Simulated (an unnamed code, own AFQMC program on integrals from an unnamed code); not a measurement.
# GaP2H (singlet): quantum Monte Carlo beside coupled cluster, cc-pVDZ, part 2 of 2

unnamed code, Gaussian basis, and an in-house AFQMC program on its integrals; all values are calculated; cc-pVDZ, frozen cores. Earlier steps stand in the parts before.

### Step 12. Phaseless AFQMC, single-determinant trial on RHF

It reads the integrals that the CCSD(T) run on this determinant wrote.

Run with:

```bash
$ afqmc ham --method phaseless --trial hf --walkers 120 --populations 1 --least-time 40 --time-step 0.005 --steps-per-block 20 --equilibration-blocks 112 --max-blocks 600 --target-error 0.00135 --factor-cut 1e-05 --seed 4833 --taylor-order 6
```

Standard output:

```text
orbitals 44  electrons 7 7  factors 356 of 754
reference energy -2605.18111865 Eh
CCSD correlation -0.32018080 Eh in 17 cycles, weight of the determinant in the CISD state 0.6512
energy of the start -2605.181119 Eh
 block  time / (1/Eh)  mean weight  energy / Eh
     1     0.100  1.0002  -2605.222725
     2     0.200  1.0009  -2605.259576
     3     0.300  1.0024  -2605.299531
     4     0.400  1.0027  -2605.320706
     5     0.500  1.0030  -2605.342087
     6     0.600  0.9997  -2605.361308
     7     0.700  1.0007  -2605.372799
     8     0.800  1.0011  -2605.386681
     9     0.900  1.0017  -2605.401636
    10     1.000  1.0009  -2605.418746
    18     1.800  1.0013  -2605.477660
    35     3.500  1.0005  -2605.479342
    52     5.200  0.9991  -2605.551258
    69     6.900  1.0002  -2605.497127
    86     8.600  0.9992  -2605.516721
   103    10.300  1.0015  -2605.547960
   120    12.000  1.0015  -2605.569314
   137    13.700  1.0005  -2605.519469
   154    15.400  1.0002  -2605.530843
   171    17.100  1.0011  -2605.517177
   188    18.800  1.0018  -2605.514142
   205    20.500  1.0028  -2605.520548
   222    22.200  1.0010  -2605.552290
   239    23.900  1.0001  -2605.487896
   256    25.600  1.0007  -2605.506587
   273    27.300  1.0010  -2605.566477
   290    29.000  1.0005  -2605.554358
   307    30.700  1.0008  -2605.575564
   324    32.400  1.0004  -2605.528826
   341    34.100  1.0009  -2605.527976
   358    35.800  1.0018  -2605.565918
   375    37.500  1.0014  -2605.575934
   392    39.200  0.9995  -2605.523778
   409    40.900  0.9982  -2605.537556
   426    42.600  1.0015  -2605.507741
   443    44.300  1.0002  -2605.517831
   460    46.000  0.9995  -2605.490794
   477    47.700  0.9997  -2605.542548
   494    49.400  0.9995  -2605.519973
   511    51.100  0.9989  -2605.522580
   528    52.800  1.0004  -2605.500487
   545    54.500  0.9995  -2605.508193
   562    56.200  1.0015  -2605.522646
   579    57.900  0.9994  -2605.533943
   596    59.600  1.0007  -2605.520513
   613    61.300  1.0008  -2605.500301
   630    63.000  0.9992  -2605.491838
   647    64.700  0.9982  -2605.540314
   664    66.400  0.9987  -2605.517414
   681    68.100  0.9996  -2605.549999
   698    69.800  0.9980  -2605.511935
blocks merged  error / Eh  count
     1  0.001002  600
     2  0.001336  300
     4  0.001753  150
     8  0.002214  75
    16  0.002784  37
    32  0.003534  18
    64  0.004517  9
energy -2605.523162 +/- 0.003534 Eh
```

Energy -70899.8971 ± 0.0962 eV. The run doesn't count as converged. Caveats: constraint bias not in the error; error not settled; error above the target. The error still grows with block length (0.0757 to 0.1229 eV), so the bar may be too small.

### Step 13. Free-projection AFQMC, CISD trial on RHF

It reads the integrals that the CCSD(T) run on this determinant wrote.

Run with:

```bash
$ afqmc ham --method free --trial cisd --walkers 60 --time-step 0.03 --max-blocks 80 --target-error 0.00045 --factor-cut 1e-05 --seed 307 --times 0,0.21,0.42,0.81,1.2,1.8,2.4,3 --taylor-order 8
```

Standard output:

```text
orbitals 44  electrons 7 7  factors 356 of 754
reference energy -2605.18111865 Eh
CCSD correlation -0.32018080 Eh in 17 cycles, weight of the determinant in the CISD state 0.6512
repeat  energy at the last time / Eh  error
    10  -2605.520453  0.009946
    20  -2605.519708  0.005450
    30  -2605.525096  0.004298
    40  -2605.527196  0.003644
    50  -2605.525701  0.003115
    60  -2605.528917  0.003088
    70  -2605.528479  0.002677
    80  -2605.527298  0.002525
time / (1/Eh)  energy / Eh  error  mean overlap
  0.00  -2605.501511  0.000814  1.5415
  0.21  -2605.508550  0.000822  1.5279
  0.42  -2605.512081  0.001032  1.5433
  0.81  -2605.516817  0.000977  1.5585
  1.20  -2605.520531  0.001144  1.5716
  1.80  -2605.525158  0.001494  1.5819
  2.40  -2605.523674  0.002023  1.6583
  3.00  -2605.527298  0.002525  1.6336
energy -2605.527298 +/- 0.002525 Eh
```

Energy -70900.0097 ± 0.0687 eV. The run doesn't count as converged. Caveats: remainder of the start not in the error; error above the target.

### Step 14. UHF

File in.yaml:

```yaml
crystal:
  periodic: [false, false, false]
  atoms:
    - {symbol: P, position_ang: [-0.000031, -0.309074, 2.707582]}
    - {symbol: Ga, position_ang: [0.000074, -0.319915, 0.559582]}
    - {symbol: P, position_ang: [-0.000027, -0.399703, -1.621745]}
    - {symbol: H, position_ang: [-0.000015, 1.028693, -1.645420]}
basis:
  gaussian: {orbitals: cc-pVDZ}
magnetization: {spin_polarized: true, initial_magnetization: 0}
hamiltonian: {xc: hf}
output: {orbitals: {seedname: orbitals}}
```

Run with:

```bash
$ dft run in.yaml --threads 1 --pin off --events-out ev --progress --plain --max-ram 1843MiB
```

Standard output, shortened:

```text
Functional definition: HF
  name "HF"
  cite "Fock, Z. Phys. 61, 126 (1930) doi:10.1007/BF01340294"
  parent pbe
[...]
754 factors; integrals over basis functions are off by at most 9.6e-4 eV
[...]
mean field -70891.96543015 eV, -2605.2316772580 hartree, gradient 2.3e-6 eV, S^2 1.198805; 9 other end points of the search recorded, 0 dependent functions left out
reference -70891.96543015 eV, -2605.2316772580 hartree; 31, 31 occupied and 37, 37 virtual orbitals, 754 factors
Total energy: -70891.96543015 eV, -2605.2316772580 hartree
```

Wall time 18 s (1 thread of Arm Neoverse V1, shared host); peak memory 0.33 GiB.

From the report: ⟨S²⟩ of the determinant 1.199 (pure singlet: 0.00). The determinant is far from a pure spin state, so its energy mixes those of several spin states (harmless only where they are near-degenerate, as at dissociation).

### Step 15. CCSD(T) on UHF

in.yaml, as its differences from that of step 14:

```diff
@@ -10,3 +10,2 @@
 magnetization: {spin_polarized: true, initial_magnetization: 0}
-hamiltonian: {xc: hf}
-output: {orbitals: {seedname: orbitals}}
+correlation: {method: ccsd_t, electrons: outside_noble_gas, hamiltonian_folder: ham}
```

Launched as before.

Standard output, shortened:

```text
Functional definition: HF
  name "HF"
  cite "Fock, Z. Phys. 61, 126 (1930) doi:10.1007/BF01340294"
  parent pbe
[...]
754 factors; integrals over basis functions are off by at most 9.6e-4 eV
[...]
mean field -70891.96543015 eV, -2605.2316772580 hartree, gradient 3.2e-6 eV, S^2 1.198805; 26 other end points of the search recorded, 0 dependent functions left out
determinant -70891.96543015 eV, -2605.2316772580 hartree, with singles and doubles -70899.68630823 eV, -2605.5154142941 hartree
determinant -70891.92775055 eV, -2605.2302925581 hartree, with singles and doubles -70899.60961066 eV, -2605.5125957104 hartree
determinant -70890.58966042 eV, -2605.1811186528 hartree, with singles and doubles -70899.28764515 eV, -2605.5007636959 hartree
determinant -70890.25284429 eV, -2605.1687408885 hartree, with singles and doubles -70898.17098198 eV, -2605.4597270815 hartree
[...]
determinant -70891.96543015 eV, -2605.2316772580 hartree, with singles and doubles -70899.69232882 eV, -2605.5156355466 hartree
determinant -70891.92775055 eV, -2605.2302925581 hartree, with singles and doubles -70899.62185891 eV, -2605.5130458251 hartree
determinant -70890.58966042 eV, -2605.1811186528 hartree, with singles and doubles -70899.30222995 eV, -2605.5012996777 hartree
24 core orbitals not correlated: weight in the atoms' cores, before any rotation towards them, 0.995 or more for the frozen orbitals, at most 0.004 for the correlated occupied ones
reference -70891.96543015 eV, -2605.2316772580 hartree; 7, 7 occupied and 37, 37 virtual orbitals, 754 factors
second order -6.42964433 eV of doubles, -0.00000000 eV of singles
cycle   1  -7.72689463 eV  change    4.0e-6 eV  update   4.7e-6
perturbative correction -0.37373931 eV, -0.0137346662 hartree
WARN: the results are in doubt because among natural orbitals full CI differs from the method by +0.194 eV
Total energy: -70900.06606408 eV, -2605.5293700642 hartree
In doubt: among natural orbitals full CI differs from the method by +0.194 eV
```

It took 72 s on 1 thread of Arm Neoverse V1, shared host; peak memory 0.33 GiB.

From the report: ⟨S²⟩ of the determinant 1.199 (pure singlet: 0.00); correlation -8.1006 eV; T1 0.040; largest double amplitude 0.10. The determinant is far from a pure spin state, so its energy mixes those of several spin states (harmless only where they are near-degenerate, as at dissociation). The program marks this result as in doubt; its last lines say why.

This run also writes the integrals to the folder ham.

### Step 16. Phaseless AFQMC, single-determinant trial on UHF

It reads the integrals that the CCSD(T) run on this determinant wrote.

Run with:

```bash
$ afqmc ham --method phaseless --trial hf --walkers 120 --populations 1 --least-time 40 --time-step 0.005 --steps-per-block 20 --equilibration-blocks 112 --max-blocks 600 --target-error 0.00135 --factor-cut 1e-05 --start spin_pure --seed 4833 --taylor-order 6
```

Standard output:

```text
orbitals 44  electrons 7 7  factors 356 of 754
reference energy -2605.23167726 Eh
CCSD correlation -0.28395809 Eh in 17 cycles, weight of the determinant in the CISD state 0.7822
energy of the start -2605.230368 Eh
 block  time / (1/Eh)  mean weight  energy / Eh
     1     0.100  1.0000  -2605.268011
     2     0.200  1.0009  -2605.303959
     3     0.300  1.0024  -2605.341527
     4     0.400  1.0027  -2605.365902
     5     0.500  1.0030  -2605.384853
     6     0.600  0.9997  -2605.402957
     7     0.700  1.0006  -2605.415445
     8     0.800  1.0013  -2605.425568
     9     0.900  1.0018  -2605.435353
    10     1.000  1.0007  -2605.442714
    18     1.800  1.0016  -2605.504597
    35     3.500  1.0011  -2605.508079
    52     5.200  0.9991  -2605.562268
    69     6.900  0.9994  -2605.502993
    86     8.600  0.9998  -2605.540564
   103    10.300  1.0008  -2605.536251
   120    12.000  1.0000  -2605.533150
   137    13.700  1.0003  -2605.532116
   154    15.400  0.9992  -2605.509143
   171    17.100  1.0013  -2605.520375
   188    18.800  1.0016  -2605.518613
   205    20.500  1.0029  -2605.522549
   222    22.200  1.0019  -2605.551027
   239    23.900  1.0004  -2605.530432
   256    25.600  1.0003  -2605.496201
   273    27.300  1.0007  -2605.554247
   290    29.000  1.0009  -2605.542206
   307    30.700  1.0028  -2605.533757
   324    32.400  1.0003  -2605.532991
   341    34.100  1.0010  -2605.527559
   358    35.800  1.0017  -2605.553880
   375    37.500  1.0004  -2605.506316
   392    39.200  1.0005  -2605.490698
   409    40.900  0.9994  -2605.536262
   426    42.600  1.0010  -2605.523367
   443    44.300  0.9988  -2605.544983
   460    46.000  1.0010  -2605.518581
   477    47.700  0.9999  -2605.521413
   494    49.400  0.9992  -2605.511284
   511    51.100  0.9974  -2605.518709
   528    52.800  1.0006  -2605.531047
   545    54.500  1.0000  -2605.508282
   562    56.200  1.0013  -2605.524211
   579    57.900  0.9999  -2605.545596
   596    59.600  1.0007  -2605.494877
   613    61.300  1.0008  -2605.505554
   630    63.000  0.9999  -2605.512149
   647    64.700  0.9984  -2605.527353
   664    66.400  0.9996  -2605.507452
   681    68.100  1.0004  -2605.511980
   698    69.800  0.9973  -2605.525650
blocks merged  error / Eh  count
     1  0.000665  600
     2  0.000886  300
     4  0.001172  150
     8  0.001524  75
    16  0.001675  37
    32  0.001976  18
    64  0.001785  9
energy -2605.519623 +/- 0.001976 Eh
```

Energy -70899.8008 ± 0.0538 eV. Caveats: constraint bias not in the error; large difference.

### Step 17. Free-projection AFQMC, CISD trial on UHF

It reads the integrals that the CCSD(T) run on this determinant wrote.

Run with:

```bash
$ afqmc ham --method free --trial cisd --walkers 60 --time-step 0.03 --max-blocks 80 --target-error 0.00045 --factor-cut 1e-05 --seed 307 --times 0,0.21,0.42,0.81,1.2,1.8,2.4,3 --taylor-order 8
```

Standard output:

```text
orbitals 44  electrons 7 7  factors 356 of 754
reference energy -2605.23167726 Eh
CCSD correlation -0.28395809 Eh in 17 cycles, weight of the determinant in the CISD state 0.7822
repeat  energy at the last time / Eh  error
    10  -2605.532003  0.003168
    20  -2605.532941  0.002193
    30  -2605.533289  0.001720
    40  -2605.533232  0.001472
    50  -2605.532768  0.001266
    60  -2605.532132  0.001147
    70  -2605.532550  0.001039
    80  -2605.532282  0.000940
time / (1/Eh)  energy / Eh  error  mean overlap
  0.00  -2605.515369  0.000294  1.2781
  0.21  -2605.520407  0.000317  1.2806
  0.42  -2605.523697  0.000301  1.2826
  0.81  -2605.527062  0.000439  1.2972
  1.20  -2605.529474  0.000469  1.2913
  1.80  -2605.530746  0.000614  1.2937
  2.40  -2605.531822  0.000688  1.3019
  3.00  -2605.532282  0.000940  1.3117
energy -2605.532282 +/- 0.000940 Eh
```

Energy -70900.1453 ± 0.0256 eV. Caveats: remainder of the start not in the error; start is not spin pure; error above the target; large difference.

### Step 18. AFQMC on the ladder

On the UHF determinant, counted from CCSD(T) (a yardstick, not exact):

```tsv
level	energy (eV)	from CCSD(T) (meV)	statistical error (meV)
HF	-70891.9654	+8100.6	
MP2	-70898.3951	+1671.0	
CCSD	-70899.6923	+373.7	
CCSD(T)	-70900.0661	0.0	
Phaseless AFQMC, single-determinant trial, step 0.005, 120 walkers	-70899.8008	+265.2	53.8
Free-projection AFQMC, CISD trial, step 0.03, 60 walkers	-70900.1453	-79.2	25.6
```

The functionals' totals stand on their own zeros and serve differences with other points: PBE -70952.707 eV; r2SCAN -70967.411 eV; PBE0 -70955.203 eV; B3LYP -70971.388 eV; wB97M-V -70964.855 eV; B2PLYP -70950.400 eV.

### Step 19. Outcome

This closing draws on all 2 parts.

| quantity | value |
| --- | --- |
| Phaseless AFQMC, single-determinant trial on UHF from CCSD(T) | +265.2 ± 53.8 meV |
| Free-projection AFQMC, CISD trial on UHF from CCSD(T) | -79.2 ± 25.6 meV |

What this shows: Free projection has no constraint; at the last time it gives -79.2 ± 25.6 meV, and from a start that isn't spin pure other spins can mix in. Error bars are statistical and leave out the constraint, the time step and what remains of the start.
